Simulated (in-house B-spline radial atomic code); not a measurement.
# Th⁴⁰⁺: excited configurations

Aim: the energies of several excited configurations of Th⁴⁰⁺ above a reference configuration, each from its own self-consistent run.

Method: Dirac-Hartree-Fock, average of configuration, Fermi nucleus, basis-set limit. Code: in-house B-spline radial atomic code version 1.

### 1 The system

```
element       : thorium (Z = 90)
charge        : +40
electrons     : 50
configuration : [Kr] 4d10 4f4
Hamiltonian   : Dirac-Coulomb
nucleus       : Fermi, rms radius 5.785 fm
```

The outer shells:

[Kr] 4d10 4f4
```
[Kr] core
4d [↑↓][↑↓][↑↓][↑↓][↑↓]
4f [↑ ][↑ ][↑ ][↑ ][  ][  ][  ]
```

The boxes draw the filling by Hund's rule, which heavy ions in jj coupling don't follow; these runs average over all states of the configuration.

The run's settings:

```ini
Z = 90
electrons = 50.0
configuration = [Kr] 4d10 4f4
hamiltonian = dirac
method = hf
spin_polarised = False
nucleus = fermi
rms_radius = 5.7848
mass_number = 232
atomic_mass = 232.038053606
speed_of_light = 137.035999084
```

From the earlier run of the reference: total energy -25572.878747 hartree. Levels, eight at most:

```
orbital  occupation  energy (eV)  <r> (bohr)
  3d5/2           6     -4977.65      0.1431
  4s1/2           2     -2818.12      0.3174
  4p1/2           2     -2658.92      0.3143
  4p3/2           4     -2422.15      0.3424
  4d3/2           4     -2167.09      0.3336
  4d5/2           6     -2120.48      0.3418
  4f5/2     1.71429     -1823.50      0.3153
  4f7/2     2.28571     -1810.56      0.3189
```

### 2 Run with [Kr] 4d10 4f3 6f1

Changes to the settings of step 1:

```diff
@@ -2,3 +2,3 @@
 electrons = 50.0
-configuration = [Kr] 4d10 4f4
+configuration = [Kr] 4d10 4f3 6f1
 hamiltonian = dirac
```

The program writes no log. Results of the run, from its result record (rounded, main fields):

```text
status: converged
iterations: 8
energy [hartree]: {"total": -25532.680379, "kinetic": 31046.2658306, "nuclear": -62486.4733903, "coulomb": 6284.42584364, "exact_exchange": -376.89866292}
breit [hartree]: {"gaunt": 38.24494, "retardation": -4.012982, "frequency_dependence": -0.9008147}
qed [hartree]: {"self_energy": 30.79331, "uehling": -7.423989, "wichmann_kroll": 0.385356}
recoil [hartree]: 0.03564076
total_with_corrections [hartree]: -25475.558921
orbitals [hartree, bohr; first row names the columns]:
  - ["name", "occ", "eps", "<r>"]
  - ["1s1/2", 2.0, -4119.8333, 0.014104]
  - ["2s1/2", 2.0, -819.85328, 0.058445]
  - ["2p1/2", 2.0, -791.21083, 0.047526]
  - ["2p3/2", 4.0, -664.90319, 0.057438]
  - ["3s1/2", 2.0, -253.50841, 0.15119]
  - ["3p1/2", 2.0, -240.63166, 0.14229]
  - ["3p3/2", 4.0, -211.03921, 0.15959]
  - ["3d3/2", 4.0, -190.77048, 0.13787]
  - ["3d5/2", 6.0, -184.74727, 0.143]
  - ["4s1/2", 2.0, -104.96927, 0.3163]
  - ["4p1/2", 2.0, -99.117665, 0.31309]
  - ["4p3/2", 4.0, -90.330808, 0.34087]
  - ["4d3/2", 4.0, -80.962488, 0.33173]
  - ["4d5/2", 6.0, -79.227595, 0.33984]
  - ["4f5/2", 1.2857, -68.471111, 0.31254]
  - ["4f7/2", 1.7143, -67.986537, 0.31604]
  - ["6f5/2", 0.42857, -26.50289, 1.0162]
  - ["6f7/2", 0.57143, -26.406741, 1.0205]
sum_r [bohr^k]: {"-1": 694.4178, "1": 11.05521, "2": 4.265552}
energy_minus_base [hartree]: 40.1983684
energy_minus_base_with_corrections [hartree]: 40.1941133
```

Run time: 0.78 s. Hardware: 1 thread, shared host.

energy_minus_base is the energy less that of the reference run.

### 3 Configuration [Kr] 4d9 4f4 6s1

Changes to the settings of step 2:

```diff
@@ -2,3 +2,3 @@
 electrons = 50.0
-configuration = [Kr] 4d10 4f3 6f1
+configuration = [Kr] 4d9 4f4 6s1
 hamiltonian = dirac
```

Results of the run:

```text
status: converged
iterations: 8
energy [hartree]: {"total": -25528.7313073, "kinetic": 31046.1426387, "nuclear": -62489.4145077, "coulomb": 6289.01926217, "exact_exchange": -374.478700392}
breit [hartree]: {"gaunt": 38.20759, "retardation": -4.007147, "frequency_dependence": -0.9001359}
qed [hartree]: {"self_energy": 30.8172, "uehling": -7.430255, "wichmann_kroll": 0.3856644}
recoil [hartree]: 0.03565076
total_with_corrections [hartree]: -25471.6227318
orbitals [hartree, bohr; first row names the columns]:
  - ["name", "occ", "eps", "<r>"]
  - ["1s1/2", 2.0, -4119.9055, 0.014104]
  - ["2s1/2", 2.0, -819.88206, 0.058438]
  - ["2p1/2", 2.0, -791.25193, 0.04752]
  - ["2p3/2", 4.0, -664.91979, 0.057428]
  - ["3s1/2", 2.0, -253.31198, 0.15115]
  - ["3p1/2", 2.0, -240.44184, 0.14226]
  - ["3p3/2", 4.0, -210.83311, 0.15956]
  - ["3d3/2", 4.0, -190.58875, 0.13801]
  - ["3d5/2", 6.0, -184.55756, 0.14316]
  - ["4s1/2", 2.0, -104.75328, 0.31636]
  - ["4p1/2", 2.0, -98.865915, 0.31323]
  - ["4p3/2", 4.0, -90.094716, 0.3411]
  - ["4d3/2", 3.6, -80.828326, 0.33172]
  - ["4d5/2", 5.4, -79.098188, 0.33981]
  - ["4f5/2", 1.7143, -68.220194, 0.31306]
  - ["4f7/2", 2.2857, -67.737989, 0.31657]
  - ["6s1/2", 1.0, -34.384248, 0.90149]
sum_r [bohr^k]: {"-1": 694.4506, "1": 10.92039, "2": 3.980374}
energy_minus_base [hartree]: 44.1474401
energy_minus_base_with_corrections [hartree]: 44.1303024
```

It took 0.74 s on 1 thread, shared host.

### 4 Run with [Kr] 4d10 4f3 8d1

Changes to the settings of step 3:

```diff
@@ -2,3 +2,3 @@
 electrons = 50.0
-configuration = [Kr] 4d9 4f4 6s1
+configuration = [Kr] 4d10 4f3 8d1
 hamiltonian = dirac
```

Results of the run:

```text
status: converged
iterations: 8
energy [hartree]: {"total": -25521.6290194, "kinetic": 31035.4937056, "nuclear": -62438.7191708, "coulomb": 6258.36825493, "exact_exchange": -376.771809188}
breit [hartree]: {"gaunt": 38.24636, "retardation": -4.012811, "frequency_dependence": -0.9009191}
qed [hartree]: {"self_energy": 30.79396, "uehling": -7.424058, "wichmann_kroll": 0.3853597}
recoil [hartree]: 0.0356356
total_with_corrections [hartree]: -25464.5054914
orbitals [hartree, bohr; first row names the columns]:
  - ["name", "occ", "eps", "<r>"]
  - ["1s1/2", 2.0, -4120.3659, 0.014104]
  - ["2s1/2", 2.0, -820.40171, 0.058446]
  - ["2p1/2", 2.0, -791.75525, 0.047527]
  - ["2p3/2", 4.0, -665.45156, 0.057439]
  - ["3s1/2", 2.0, -254.06381, 0.15118]
  - ["3p1/2", 2.0, -241.18715, 0.14229]
  - ["3p3/2", 4.0, -211.5912, 0.15958]
  - ["3d3/2", 4.0, -191.32504, 0.13786]
  - ["3d5/2", 6.0, -185.30147, 0.14299]
  - ["4s1/2", 2.0, -105.47495, 0.31618]
  - ["4p1/2", 2.0, -99.62403, 0.31297]
  - ["4p3/2", 4.0, -90.827636, 0.3407]
  - ["4d3/2", 4.0, -81.462711, 0.33151]
  - ["4d5/2", 6.0, -79.725374, 0.33961]
  - ["4f5/2", 1.2857, -68.977038, 0.31243]
  - ["4f7/2", 1.7143, -68.49138, 0.31592]
  - ["8d3/2", 0.4, -15.471887, 1.9211]
  - ["8d5/2", 0.6, -15.343382, 1.9377]
sum_r [bohr^k]: {"-1": 693.8872, "1": 11.96366, "2": 7.259546}
energy_minus_base [hartree]: 51.249728
energy_minus_base_with_corrections [hartree]: 51.2475429
```

Run time: 0.84 s. Hardware: 1 thread, shared host.

### 5 [Kr] 4d9 4f4 6g1

Changes to the settings of step 4:

```diff
@@ -2,3 +2,3 @@
 electrons = 50.0
-configuration = [Kr] 4d10 4f3 8d1
+configuration = [Kr] 4d9 4f4 6g1
 hamiltonian = dirac
```

Results of the run:

```text
status: converged
iterations: 8
energy [hartree]: {"total": -25518.666545, "kinetic": 31030.253833, "nuclear": -62457.1908099, "coulomb": 6282.62013031, "exact_exchange": -374.349698381}
breit [hartree]: {"gaunt": 38.18076, "retardation": -4.003762, "frequency_dependence": -0.9005702}
qed [hartree]: {"self_energy": 30.79293, "uehling": -7.424399, "wichmann_kroll": 0.385377}
recoil [hartree]: 0.03563788
total_with_corrections [hartree]: -25461.6005673
orbitals [hartree, bohr; first row names the columns]:
  - ["name", "occ", "eps", "<r>"]
  - ["1s1/2", 2.0, -4120.1663, 0.014104]
  - ["2s1/2", 2.0, -820.07244, 0.058437]
  - ["2p1/2", 2.0, -791.46326, 0.047519]
  - ["2p3/2", 4.0, -665.11982, 0.057426]
  - ["3s1/2", 2.0, -253.43287, 0.15114]
  - ["3p1/2", 2.0, -240.57865, 0.14224]
  - ["3p3/2", 4.0, -210.96042, 0.15954]
  - ["3d3/2", 4.0, -190.7303, 0.13798]
  - ["3d5/2", 6.0, -184.69606, 0.14313]
  - ["4s1/2", 2.0, -104.81837, 0.3164]
  - ["4p1/2", 2.0, -98.946225, 0.3132]
  - ["4p3/2", 4.0, -90.17305, 0.34106]
  - ["4d3/2", 3.6, -80.91337, 0.33167]
  - ["4d5/2", 5.4, -79.182447, 0.33977]
  - ["4f5/2", 1.7143, -68.310124, 0.31299]
  - ["4f7/2", 2.2857, -67.827321, 0.3165]
  - ["6g7/2", 0.44444, -24.334596, 1.0074]
  - ["6g9/2", 0.55556, -24.306251, 1.0094]
sum_r [bohr^k]: {"-1": 694.0924, "1": 11.02611, "2": 4.229315}
energy_minus_base [hartree]: 54.2122024
energy_minus_base_with_corrections [hartree]: 54.152467
```

Wall time 1 s (1 thread, shared host).

### 6 Run with [Kr] 4d10 4f3 7d1

Changes to the settings of step 5:

```diff
@@ -2,3 +2,3 @@
 electrons = 50.0
-configuration = [Kr] 4d9 4f4 6g1
+configuration = [Kr] 4d10 4f3 7d1
 hamiltonian = dirac
```

Results of the run:

```text
status: converged
iterations: 8
energy [hartree]: {"total": -25526.8576417, "kinetic": 31040.7796065, "nuclear": -62459.7456454, "coulomb": 6268.93220855, "exact_exchange": -376.823811415}
breit [hartree]: {"gaunt": 38.2496, "retardation": -4.013442, "frequency_dependence": -0.9009032}
qed [hartree]: {"self_energy": 30.79382, "uehling": -7.424014, "wichmann_kroll": 0.3853574}
recoil [hartree]: 0.03564125
total_with_corrections [hartree]: -25469.7315889
orbitals [hartree, bohr; first row names the columns]:
  - ["name", "occ", "eps", "<r>"]
  - ["1s1/2", 2.0, -4120.1313, 0.014104]
  - ["2s1/2", 2.0, -820.1699, 0.058446]
  - ["2p1/2", 2.0, -791.52247, 0.047527]
  - ["2p3/2", 4.0, -665.21983, 0.057439]
  - ["3s1/2", 2.0, -253.84432, 0.15118]
  - ["3p1/2", 2.0, -240.96659, 0.14229]
  - ["3p3/2", 4.0, -211.37275, 0.15959]
  - ["3d3/2", 4.0, -191.10412, 0.13786]
  - ["3d5/2", 6.0, -185.08119, 0.14299]
  - ["4s1/2", 2.0, -105.27207, 0.31622]
  - ["4p1/2", 2.0, -99.42099, 0.313]
  - ["4p3/2", 4.0, -90.6271, 0.34075]
  - ["4d3/2", 4.0, -81.261836, 0.33156]
  - ["4d5/2", 6.0, -79.525218, 0.33967]
  - ["4f5/2", 1.2857, -68.773773, 0.31251]
  - ["4f7/2", 1.7143, -68.288435, 0.316]
  - ["7d3/2", 0.4, -20.743662, 1.4172]
  - ["7d5/2", 0.6, -20.543762, 1.4317]
sum_r [bohr^k]: {"-1": 694.1208, "1": 11.45975, "2": 5.366142}
energy_minus_base [hartree]: 46.0211056
energy_minus_base_with_corrections [hartree]: 46.0214454
```

Wall time 0.88 s (1 thread, shared host).

Radial density 4πr²n(r) and radial functions P(r) = rR(r):

```
r (bohr)      4πr²n   4f7/2    7d5/2
 0.00151      34.66  0.0000   0.0000
 0.00232      57.37  0.0000   0.0001
 0.00356      87.65  0.0000   0.0005
 0.00545      119.0  0.0000   0.0015
 0.00834      137.1  0.0002   0.0048
  0.0128      130.9  0.0009   0.0147
  0.0196      121.2  0.0041   0.0418
  0.0300      148.5  0.0178   0.1070
  0.0459      173.0  0.0699   0.2310
  0.0704      142.2  0.2380   0.3757
   0.108      160.6  0.6588   0.3317
   0.165      118.5  1.3589  -0.1315
   0.253      81.49  1.8971  -0.5041
   0.388      64.13  1.5156   0.2541
   0.594      6.547  0.5422   0.3829
   0.910     0.6313  0.0560  -0.7748
    1.39     0.8865  0.0009   0.9264
    2.14     0.2102  0.0000   0.4674
    3.27  7.048e-05  0.0000   0.0087
    5.01  2.035e-11  0.0000   0.0000
```

On the record's full grid the radial density has clear maxima near r = 0.0083, 0.046, 0.11, 0.31, 1.7 bohr.

### 7 The excitation energies

| net move | configuration | energy above the reference (eV) | with Breit, QED, recoil (eV) | largest <r> (bohr) |
| --- | --- | --- | --- | --- |
| 4f → 6f | [Kr] 4d10 4f3 6f1 | 1093.85 | 1093.74 | 1.02 |
| 4d → 6s | [Kr] 4d9 4f4 6s1 | 1201.31 | 1200.85 | 0.901 |
| 4f → 7d | [Kr] 4d10 4f3 7d1 | 1252.30 | 1252.31 | 1.43 |
| 4f → 8d | [Kr] 4d10 4f3 8d1 | 1394.58 | 1394.52 | 1.94 |
| 4d → 6g | [Kr] 4d9 4f4 6g1 | 1475.19 | 1473.56 | 1.01 |

Quantum defects of the promoted electron, δ = n − ζ/√(−2ε) with ζ = 41 and ε its orbital energy in hartree:

| promotion | δ |
| --- | --- |
| 4f → 6f | 0.363 |
| 4d → 6s | 1.056 |
| 4f → 7d | 0.616 |
| 4f → 8d | 0.611 |
| 4d → 6g | 0.121 |

**Reading.** The energies run from 1093.85 eV (4f → 6f) to 1475.19 eV (4d → 6g). Two partly filled shells share a symmetry and can mix in the average, which may lower the energy, for: 4f → 6f. These are averages over configurations, without correlation, not spectroscopic levels.
